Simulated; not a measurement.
# LiCl: biaxial against axial strain, part 3 of 4

The task, for LiCl: map the energy over biaxial and axial strain.

DFT PBEsol, scalar-relativistic, plane waves, PAW.

### Step 15. At p = 0.080, q = 0.080

Contents of input.yaml:

```yaml
crystal:
  lattice:
    - [4.238872785, 0.0, 0.0]
    - [-2.1194363925, 3.6709715152, 0.0]
    - [0.0, 0.0, 6.86573388]
  atoms:
    - { symbol: Li, position: [0.6666666667, 0.3333333333, 0.876017] }
    - { symbol: Li, position: [0.3333333333, 0.6666666667, 0.376017] }
    - { symbol: Cl, position: [0.6666666667, 0.3333333333, 0.498984] }
    - { symbol: Cl, position: [0.3333333333, 0.6666666667, 0.998984] }
basis:
  ecutwfc: 420
kpoints:
  mp_grid: { grid: [9, 9, 4] }
hamiltonian:
  xc: pbesol
scf:
  occupations: { method: gaussian, width: 0.05 }
output:
  forces: true
  stress: true
  eigenvalues: true
```

On the command line:

```sh
$ dft run input.yaml --threads 1 --pin off --max-ram 1228MiB --backend cpu --events-out ev --progress --plain --runs-dir out
```

Standard output, cut to the lines that bear on the results:

```text
[...]
SCF converged after 6 iterations
Free energy (F): -2534.487930 eV
[...]
E sigma→0 (E₀):  -2534.487930 eV
Fermi energy:    0.796408 eV
[...]
--- Forces (eV/Å), atoms counted from 1 ---
  atom   1  Li     0.00000000     0.00000000     0.01109252
  atom   2  Li     0.00000000    -0.00000000     0.01109252
  atom   3  Cl    -0.00000000    -0.00000000    -0.01109843
  atom   4  Cl     0.00000000     0.00000000    -0.01109843
[...]
--- Stress (GPa, compression-positive) ---
       -3.922256      -0.000000       0.000000
        0.000000      -3.922256       0.000000
        0.000000       0.000000      -4.078098
  P = ⅓ Tr σ = -3.9742 GPa (-39.742 kbar)
--- Band table (eV; the first three rows and the last of 36) ---
  k-point 0: bands = ["-44.7021", "-44.7017", "-14.0029", "-13.8492", "-3.1330", "-1.9714", "-1.9714", "-1.7666", "-1.7666", "-1.7539", "3.3467", "5.6078", "7.5730", "7.7761"]
[...]
```

Wall time 8.5 s (1 thread of Arm Neoverse N1, shared host); peak memory 0.31 GiB.

### Step 16. Variant: ecutwfc 300 eV, mp_grid.grid [4, 4, 2], eigensolver.kind davidson

input.yaml: that of step 15 with these lines changed.

```diff
@@ -11,5 +11,5 @@
 basis:
-  ecutwfc: 420
+  ecutwfc: "300 eV"
 kpoints:
-  mp_grid: { grid: [9, 9, 4] }
+  mp_grid: { grid: [4, 4, 2] }
 hamiltonian:
@@ -18,5 +18,6 @@
   occupations: { method: gaussian, width: 0.05 }
+  eigensolver: { kind: davidson }
 output:
   forces: true
+  eigenvalues: true
   stress: true
-  eigenvalues: true
```

On the command line:

```sh
$ dft run input.yaml --threads 1 --pin off --max-ram 1228MiB --backend cpu --events-out ev --progress --plain --runs-dir out
```

Standard output, cut to the lines that bear on the results:

```text
Warning: basis.ecutwfc = 300 eV is below the records' recommended 420 eV, and the density's cutoff is lower with it unless basis.ecutrho_ratio is high enough to keep the records' density cutoff: compare with a run at a higher cutoff
Warning: RAYON_NUM_THREADS=1 ignored (pool sized by the plan → 1); use --threads N
[...]
Pseudopotentials: kind: paw
Pseudopotential: Li, paw, valence charge 3, recommended cutoff 420 eV (normal), Li.paw
Pseudopotential: Cl, paw, valence charge 7, recommended cutoff 420 eV (normal), Cl.paw
Functional definition: PBEsol
[...]
  atom   1  Li     0.00000000     0.00000000     0.01111378
  atom   2  Li     0.00000000    -0.00000000     0.01111378
  atom   3  Cl    -0.00000000    -0.00000000    -0.01108914
  atom   4  Cl     0.00000000     0.00000000    -0.01108914
[...]
--- Stress (GPa, compression-positive) ---
       -3.923487      -0.000000       0.000000
       -0.000000      -3.923487       0.000000
        0.000000       0.000000      -4.087086
  P = ⅓ Tr σ = -3.9780 GPa (-39.780 kbar)
--- Band table (eV; the first three rows and the last of 8) ---
  k-point 0: bands = ["-44.7110", "-44.7110", "-14.0005", "-13.8467", "-3.1319", "-1.9696", "-1.9696", "-1.7646", "-1.7646", "-1.7515", "3.3488", "5.6095", "7.5734"]
[...]
```

It took 2 s on 1 thread of Arm Neoverse N1, shared host; peak memory 0.26 GiB.

| run | ending | energy change | pressure (GPa) | gap (eV) | force (eV/Å) | cycles | time |
| --- | --- | --- | --- | --- | --- | --- | --- |
| step 15 | converged | 0 | -4.0 | 5.10 | 0.01 | 6 | 8.5 s |
| variant | converged | +6.7 meV/atom | -4.0 | 5.10 | 0.01 | 6 | 2 s |

Changing the cutoff, k-point mesh and solver moves the energy by +6.7 meV/atom. More than one kind of setting changed, and this run alone doesn't tell their shares apart. The log warns that the cutoff is under what these potentials recommend, so the shift holds truncation error. Cost: 2 s against 8.5 s. The variant is not converged in its settings.

### Step 17. Point p = -0.080, q = -0.040

input.yaml: that of step 15 with these lines changed.

```diff
@@ -2,5 +2,5 @@
   lattice:
-    - [4.238872785, 0.0, 0.0]
-    - [-2.1194363925, 3.6709715152, 0.0]
-    - [0.0, 0.0, 6.86573388]
+    - [3.6108916317, 0.0, 0.0]
+    - [-1.8054458159, 3.1271238833, 0.0]
+    - [0.0, 0.0, 6.10287456]
   atoms:
```

On the command line:

```sh
$ dft run input.yaml --threads 1 --pin off --max-ram 1228MiB --backend cpu --events-out ev --progress --plain --runs-dir out
```

Standard output, cut to the lines that bear on the results:

```text
Warning: RAYON_NUM_THREADS=1 ignored (pool sized by the plan → 1); use --threads N
[...]
Pseudopotentials: kind: paw
Pseudopotential: Li, paw, valence charge 3, recommended cutoff 420 eV (normal), Li.paw
Pseudopotential: Cl, paw, valence charge 7, recommended cutoff 420 eV (normal), Cl.paw
Functional definition: PBEsol
[...]
Crystal: 4 atoms, lattice volume = 68.912 Å³
[...]
  atom   3  Cl     0.00000000     0.00000000     0.19868604
  atom   4  Cl    -0.00000000    -0.00000000     0.19868604
[...]
--- Stress (GPa, compression-positive) ---
        6.816084       0.000000       0.000000
        0.000000       6.816084      -0.000000
        0.000000      -0.000000       3.555972
  P = ⅓ Tr σ = 5.7294 GPa (57.294 kbar)
--- Band table (eV; the first three rows and the last of 36) ---
  k-point 0: bands = ["-40.8608", "-40.8572", "-12.1564", "-11.7413", "-1.6960", "0.6854", "0.6854", "0.9475", "1.0506", "1.0506", "7.4693", "9.7024", "11.0227", "11.1976"]
[...]
```

Wall time 5.9 s (1 thread of Arm Neoverse N1, shared host); peak memory 0.32 GiB.

### Step 18. Point p = -0.080, q = 0.040

input.yaml: that of step 17 with these lines changed.

```diff
@@ -4,3 +4,3 @@
     - [-1.8054458159, 3.1271238833, 0.0]
-    - [0.0, 0.0, 6.10287456]
+    - [0.0, 0.0, 6.61144744]
   atoms:
```

On the command line:

```sh
$ dft run input.yaml --threads 1 --pin off --max-ram 1228MiB --backend cpu --events-out ev --progress --plain --runs-dir out
```

Standard output, cut to the lines that bear on the results:

```text
Warning: RAYON_NUM_THREADS=1 ignored (pool sized by the plan → 1); use --threads N
[...]
Pseudopotentials: kind: paw
Pseudopotential: Li, paw, valence charge 3, recommended cutoff 420 eV (normal), Li.paw
Pseudopotential: Cl, paw, valence charge 7, recommended cutoff 420 eV (normal), Cl.paw
Functional definition: PBEsol
[...]
Crystal: 4 atoms, lattice volume = 74.655 Å³
[...]
  atom   3  Cl     0.00000000    -0.00000000     0.35114842
  atom   4  Cl    -0.00000000     0.00000000     0.35114842
[...]
--- Stress (GPa, compression-positive) ---
        5.077465       0.000000      -0.000000
        0.000000       5.077465      -0.000000
       -0.000000       0.000000      -1.177278
  P = ⅓ Tr σ = 2.9926 GPa (29.926 kbar)
--- Band table (eV; the first three rows and the last of 36) ---
  k-point 0: bands = ["-41.6195", "-41.6179", "-12.5667", "-12.3036", "-1.9689", "0.1602", "0.2993", "0.2993", "0.5199", "0.5199", "6.4026", "8.9859", "9.8906", "10.8381"]
[...]
```

It took 6 s on 1 thread of Arm Neoverse N1, shared host; peak memory 0.32 GiB.

### Step 19. A further run, with the input changed

input.yaml: that of step 18 with these lines changed.

```diff
@@ -16,7 +16,9 @@
   xc: pbesol
+  hubbard: { sites: [{ species: Cl, l: p, u_eff: 40.0 }] }
 scf:
   occupations: { method: gaussian, width: 0.05 }
+  max_iter: 75
 output:
   forces: true
+  eigenvalues: true
   stress: true
-  eigenvalues: true
```

On the command line:

```sh
$ dft run input.yaml --threads 1 --pin off --max-ram 1228MiB --backend cpu --events-out ev --progress --plain --runs-dir out
```

Standard output, cut to the lines that bear on the results:

```text
Warning: RAYON_NUM_THREADS=1 ignored (pool sized by the plan → 1); use --threads N
Li: projections on atomic orbitals take those of the free atom 1s2 2s1, of charge +0.00 (hamiltonian.pseudopotentials.projection_atoms); the dataset's partial waves leave at most 8.9e-11 of an orbital's norm unspanned inside its sphere
[...]
  atom   4  Cl    -0.00000000     0.00000000     0.09174850
[...]
--- Stress (GPa, compression-positive) ---
        5.032024      -0.000000       0.000000
        0.000000       5.032024       0.000000
        0.000000      -0.000000       0.121712
  P = ⅓ Tr σ = 3.3953 GPa (33.953 kbar)
--- Band table (eV; the first three rows and the last of 36) ---
  k-point 0: bands = ["-42.6332", "-42.4920", "-19.7062", "-18.2551", "-18.0606", "-18.0606", "-17.8485", "-17.8485", "-11.2417", "-10.9033", "7.0032", "9.5170", "10.3000", "11.1507"]
[...]
Occupation matrices written to <dir>
```

It took 8.3 s on 1 thread of Arm Neoverse N1, shared host; peak memory 0.32 GiB.

### Step 20. A look at that input

The run converged and reported no error. Convergence says nothing about whether the input makes sense.

In the input, hamiltonian.hubbard.sites is [{species: Cl, l: p, u_eff: 40.0}]. A U of this value distorts the shell's occupations and the levels near the Fermi energy.

The way back: delete hamiltonian.hubbard.sites.

| run | ending | energy change | pressure (GPa) | gap (eV) | force (eV/Å) | cycles | time |
| --- | --- | --- | --- | --- | --- | --- | --- |
| step 18 | converged | 0 | 3.0 | 5.88 | 0.35 | 6 | 6 s |
| altered | converged | +1.05 eV/atom (U changed: no physical gain or loss) | 3.4 | 17.62 | 0.09 | 6 | 8.3 s |

Changing the Hubbard U moves the energy by +1.05 eV/atom, and the pressure goes from 3.0 to 3.4 GPa, the gap on the mesh goes from 5.88 to 17.62 eV and the largest force goes from 0.35 to 0.09 eV/Å. The U term adds an energy of its own, so the shift says nothing about which run is better. U shifts the shell's levels, filled ones down and empty ones up, which widens the gap here.

### Step 21. Point p = -0.040, q = -0.080

input.yaml: that of step 18 with these lines changed.

```diff
@@ -2,5 +2,5 @@
   lattice:
-    - [3.6108916317, 0.0, 0.0]
-    - [-1.8054458159, 3.1271238833, 0.0]
-    - [0.0, 0.0, 6.61144744]
+    - [3.76788692, 0.0, 0.0]
+    - [-1.88394346, 3.2630857913, 0.0]
+    - [0.0, 0.0, 5.84858812]
   atoms:
```

On the command line:

```sh
$ dft run input.yaml --threads 1 --pin off --max-ram 1228MiB --backend cpu --events-out ev --progress --plain --runs-dir out
```

Standard output, cut to the lines that bear on the results:

```text
[...]
SCF converged after 6 iterations
Free energy (F): -2534.794015 eV
[...]
E sigma→0 (E₀):  -2534.794015 eV
Fermi energy:    3.865544 eV
[...]
--- Forces (eV/Å), atoms counted from 1 ---
  atom   1  Li    -0.00000000     0.00000000     0.25969563
  atom   2  Li     0.00000000    -0.00000000     0.25969563
  atom   3  Cl     0.00000000    -0.00000000    -0.25969948
  atom   4  Cl     0.00000000     0.00000000    -0.25969948
[...]
--- Stress (GPa, compression-positive) ---
        2.924737       0.000000       0.000000
        0.000000       2.924737       0.000000
        0.000000       0.000000       5.737230
  P = ⅓ Tr σ = 3.8622 GPa (38.622 kbar)
--- Band table (eV; the first three rows and the last of 36) ---
  k-point 0: bands = ["-41.2733", "-41.2691", "-12.3838", "-11.9025", "-1.9078", "0.1499", "0.1499", "0.6306", "0.6306", "0.7498", "6.9813", "9.0832", "10.5166", "10.5166"]
[...]
```

Wall time 5.7 s (1 thread of Arm Neoverse N1, shared host); peak memory 0.32 GiB.

### Step 22. Point p = -0.040, q = 0.000

input.yaml: that of step 21 with these lines changed.

```diff
@@ -4,3 +4,3 @@
     - [-1.88394346, 3.2630857913, 0.0]
-    - [0.0, 0.0, 5.84858812]
+    - [0.0, 0.0, 6.357161]
   atoms:
@@ -22 +22,5 @@
   eigenvalues: true
+  write_density: true
+  write_potential: true
+  elf: true
+  volumetric_format: npy
```

On the command line:

```sh
$ dft run input.yaml --threads 1 --pin off --max-ram 1228MiB --backend cpu --events-out ev --progress --plain --runs-dir out
```

Standard output:

```text
Warning: RAYON_NUM_THREADS=1 ignored (pool sized by the plan → 1); use --threads N
Engine: dft, aarch64-unknown-linux-gnu
Pseudopotentials: kind: paw
Pseudopotential: Li, paw, valence charge 3, recommended cutoff 420 eV (normal), Li.paw
Pseudopotential: Cl, paw, valence charge 7, recommended cutoff 420 eV (normal), Cl.paw
Functional definition: PBEsol
  exchange = pbesol_x
  correlation = pbesol_c
Crystal: 4 atoms, lattice volume = 78.161 Å³
Basis set: ecut = 420 eV, 1533 PW (Γ), exchange–correlation on 54×54×90 points (8 copies of the dense FFT grid, shifted against one another)
Bands: 14, of which v1, the nominal top of the filled ones, is band 10 counted from 1 (9 counted from 0)
Symmetry: 12 space group operations
Space group: P63mc (ITA 186), of the structure as read, at distance tolerance 4.3e-5 Å
k-points: 36 of 324 (time reversal used)
Non-local potential: Li, projectors of the file, l = 0: 3, l = 1: 2, l = 2: 1
Non-local potential: Cl, projectors of the file, l = 0: 2, l = 1: 2, l = 2: 2
PAW form: soft (Blöchl's): semilocal exchange-correlation on the pseudo side does not see the compensation charge
PAW frozen core: Cl, regenerated for the run's functional, and the local potential with it (the file was generated under x = pbe(κ = 0.804, μ = 0.2195149727645171), c = pbe(β = 0.06672455060314922))
PAW one-centre angular grid: Li, 110 points (default); XC on 64 Gauss nodes
PAW one-centre angular grid: Cl, 110 points (default); XC on 64 Gauss nodes
Initial density: superposition of atomic densities (neutral atoms: chi_scale 0, normalization atom), corrected by the library's trained network
Initial wavefunctions: pseudopotential atomic-orbital guess
Functional: x = pbesol(κ = 0.804, μ = 0.12345679012345678), c = pbesol(β = 0.046)
SCF iter   1: F=—  HF=-2534.886084 eV  |F-HF|=—  |Δ(HF+E_count)|=         —  Δρ=3.10e-3  dr2=1.01e-2  ethr=1.77e-3  ⟨swp⟩=5.8  Hψ=2933  notcnv=0
preconditioner: auto → Resta (q_TF=auto, 2.174 Å⁻¹)  ε∞=2.8  [insulator: Δε(μ)=5.937 eV  Ē_g=12.632 eV  σ=0.050 eV  W_gap=1.00  n_scr=22 (ndim 8)  ℏωp=16.8 eV  f_vac=0.038  D(μ)=0.00/eV (n_scr^D=0)  ε∞_Penn≈2.8]
SCF iter   2: F=—  HF=-2534.881556 eV  |F-HF|=—  |Δ(HF+E_count)|=   4.53e-3  Δρ=1.36e-3  dr2=1.87e-3  ethr=5.06e-5  ⟨swp⟩=2.2  Hψ=1103  notcnv=0
SCF iter   3: F=—  HF=-2534.881136 eV  |F-HF|=—  |Δ(HF+E_count)|=   4.20e-4  Δρ=3.28e-4  dr2=6.03e-5  ethr=9.33e-6  ⟨swp⟩=2.0  Hψ=861  notcnv=0
SCF iter   4: F=—  HF=-2534.881207 eV  |F-HF|=—  |Δ(HF+E_count)|=   7.11e-5  Δρ=1.13e-4  dr2=1.51e-5  ethr=3.01e-7  ⟨swp⟩=2.2  Hψ=747  notcnv=0
SCF iter   5: F=—  HF=-2534.881206 eV  |F-HF|=—  |Δ(HF+E_count)|=   7.16e-7  Δρ=3.13e-5  dr2=7.99e-7  ethr=7.57e-8  ⟨swp⟩=2.0  Hψ=789  notcnv=0
SCF iter   6: F=-2534.881207 eV  HF=-2534.881207 eV  |F-HF|=4.04e-8  |Δ(HF+E_count)|=   3.84e-7  Δρ=9.21e-6  dr2=7.72e-8  ethr=5.00e-10  ⟨swp⟩=9.3  Hψ=3587  notcnv=0
SCF 1 converged in 6 iterations: F = -2534.881207 eV  dr2 = 7.72e-8
SCF converged after 6 iterations
Free energy (F): -2534.881207 eV
Harris-Foulkes:  -2534.881207 eV  (|F-HF|=4.04e-8)
Internal energy: -2534.881207 eV  (E = F + TS)
E sigma→0 (E₀):  -2534.881207 eV
Fermi energy:    3.056426 eV
--- Per-component energies (eV) ---
  E_band       = -229.273148
  E_kinetic    = 367.618510
  E_local      = -775.870273  (includes V_loc(G=0)·N_el)
  E_nonlocal   = -8.115309
  E_hartree    = 238.588599
  E_xc         = -234.222052
  E_vxc        = -271.661350  (∫ρ·V_xc dr)
  E_paw        = -1323.195338  (= ΣΔE_a)
  E_vpaw       = -18.418796  (= ΣTr[D̂ρ^β])
  E_aug_tail   = 0.000212  (compensation charges beyond the density's cutoff)
  E_ewald      = -799.842420
  E_core_change = 0.156864  (= ΣΔE_core)
  E_smearing   = -0.000000  (= −TS)
  E_closure    = 0.000000  (closes the sum)
  Σ components = -2534.881207   (vs F -2534.881207, Δ=0.00e0)
--- Forces (eV/Å), atoms counted from 1 ---
  atom   1  Li     0.00000000    -0.00000000    -0.10477093
  atom   2  Li     0.00000000     0.00000000    -0.10477093
  atom   3  Cl     0.00000000     0.00000000     0.10474742
  atom   4  Cl     0.00000000    -0.00000000     0.10474742
  max |Σ_I F_I| component: 4.70e-5 eV/Å
--- Stress (GPa, compression-positive) ---
        1.612781       0.000000       0.000000
        0.000000       1.612781      -0.000000
        0.000000      -0.000000      -0.460475
  P = ⅓ Tr σ = 0.9217 GPa (9.217 kbar)
--- Band table (eV; the first three rows and the last of 36) ---
  k-point 0: bands = ["-42.0466", "-42.0448", "-12.7847", "-12.4755", "-2.1904", "-0.2252", "-0.2252", "-0.0058", "0.0707", "0.0707", "6.0419", "8.3458", "9.9951", "10.1366"]
  k-point 1: bands = ["-42.0464", "-42.0451", "-12.7424", "-12.5240", "-1.9263", "-0.4089", "-0.1833", "-0.1833", "0.0259", "0.0259", "6.4941", "8.1269", "9.9737", "10.1609"]
  k-point 2: bands = ["-42.0457", "-42.0457", "-12.6362", "-12.6362", "-1.2309", "-1.2309", "-0.0802", "-0.0802", "-0.0802", "-0.0802", "7.4200", "7.4200", "10.0993", "10.0993"]
  k-point 35: bands = ["-42.0438", "-42.0438", "-12.3580", "-12.3580", "-1.5438", "-1.5438", "-1.5329", "-1.5329", "-0.4538", "-0.4538", "8.6885", "8.6885", "8.7829", "8.7829"]
```

It took 9.7 s on 1 thread of Arm Neoverse N1, shared host; peak memory 0.32 GiB.

Density in a lattice plane of the grid's cell (edges 3.77 and 6.36 Å, at 0.333 of the third edge), which holds Li and Cl.

Values in e/Å³, 12 rows by 8 columns:
```
0.16 0.25 0.24 0.14 0.27 4.22 2.34 0.12
0.06 0.08 0.08 0.06 0.24 4.02 2.22 0.08
0.03 0.02 0.03 0.03 0.06 0.11 0.10 0.05
0.05 0.02 0.03 0.08 0.25 0.46 0.41 0.18
0.14 0.04 0.05 0.24 0.98 1.68 1.57 0.65
0.22 0.06 0.08 0.41 1.55 0.32 1.13 1.13
0.16 0.05 0.07 0.27 1.03 1.64 1.57 0.70
0.06 0.03 0.04 0.09 0.25 0.43 0.38 0.19
0.03 0.03 0.03 0.03 0.04 0.06 0.06 0.04
0.05 0.08 0.07 0.05 0.03 0.02 0.02 0.03
0.14 0.23 0.21 0.11 0.05 0.02 0.03 0.06
0.22 0.38 0.35 0.18 0.08 0.06 0.06 0.10
```
Columns run along the first of these edges and rows up along the second, over one cell in 8 and 12 even steps from the bottom left corner. Atoms in the plane (fractional): Li at (0.67, 0.88), Cl at (0.67, 0.50).

ELF in the same plane.

Ten even steps from '0' (0.00) to '9' (0.99):
```
77777620255103
66776411799502
35554201899600
01221000254100
00000000000000
00000135666642
30001467888875
51002678888887
62003788766888
73004788623788
72004788756888
51003688888887
30001467888876
00000135666542
00000001122100
01221000000000
34554210000001
56666421000013
67777531000014
77777641000015
```
Columns run along the first of these edges and rows up along the second, over one cell in 14 and 20 even steps from the bottom left corner. Atoms in the plane (fractional): Li at (0.67, 0.88), Cl at (0.67, 0.50).

Both are smooth fields of the valence electrons: close to the nuclei they are not physical.

The highest ELF values outside the cores: 0.90 in the shell around Cl, 0.8 Å from Cl.

(Continued in part 4 of 4.)
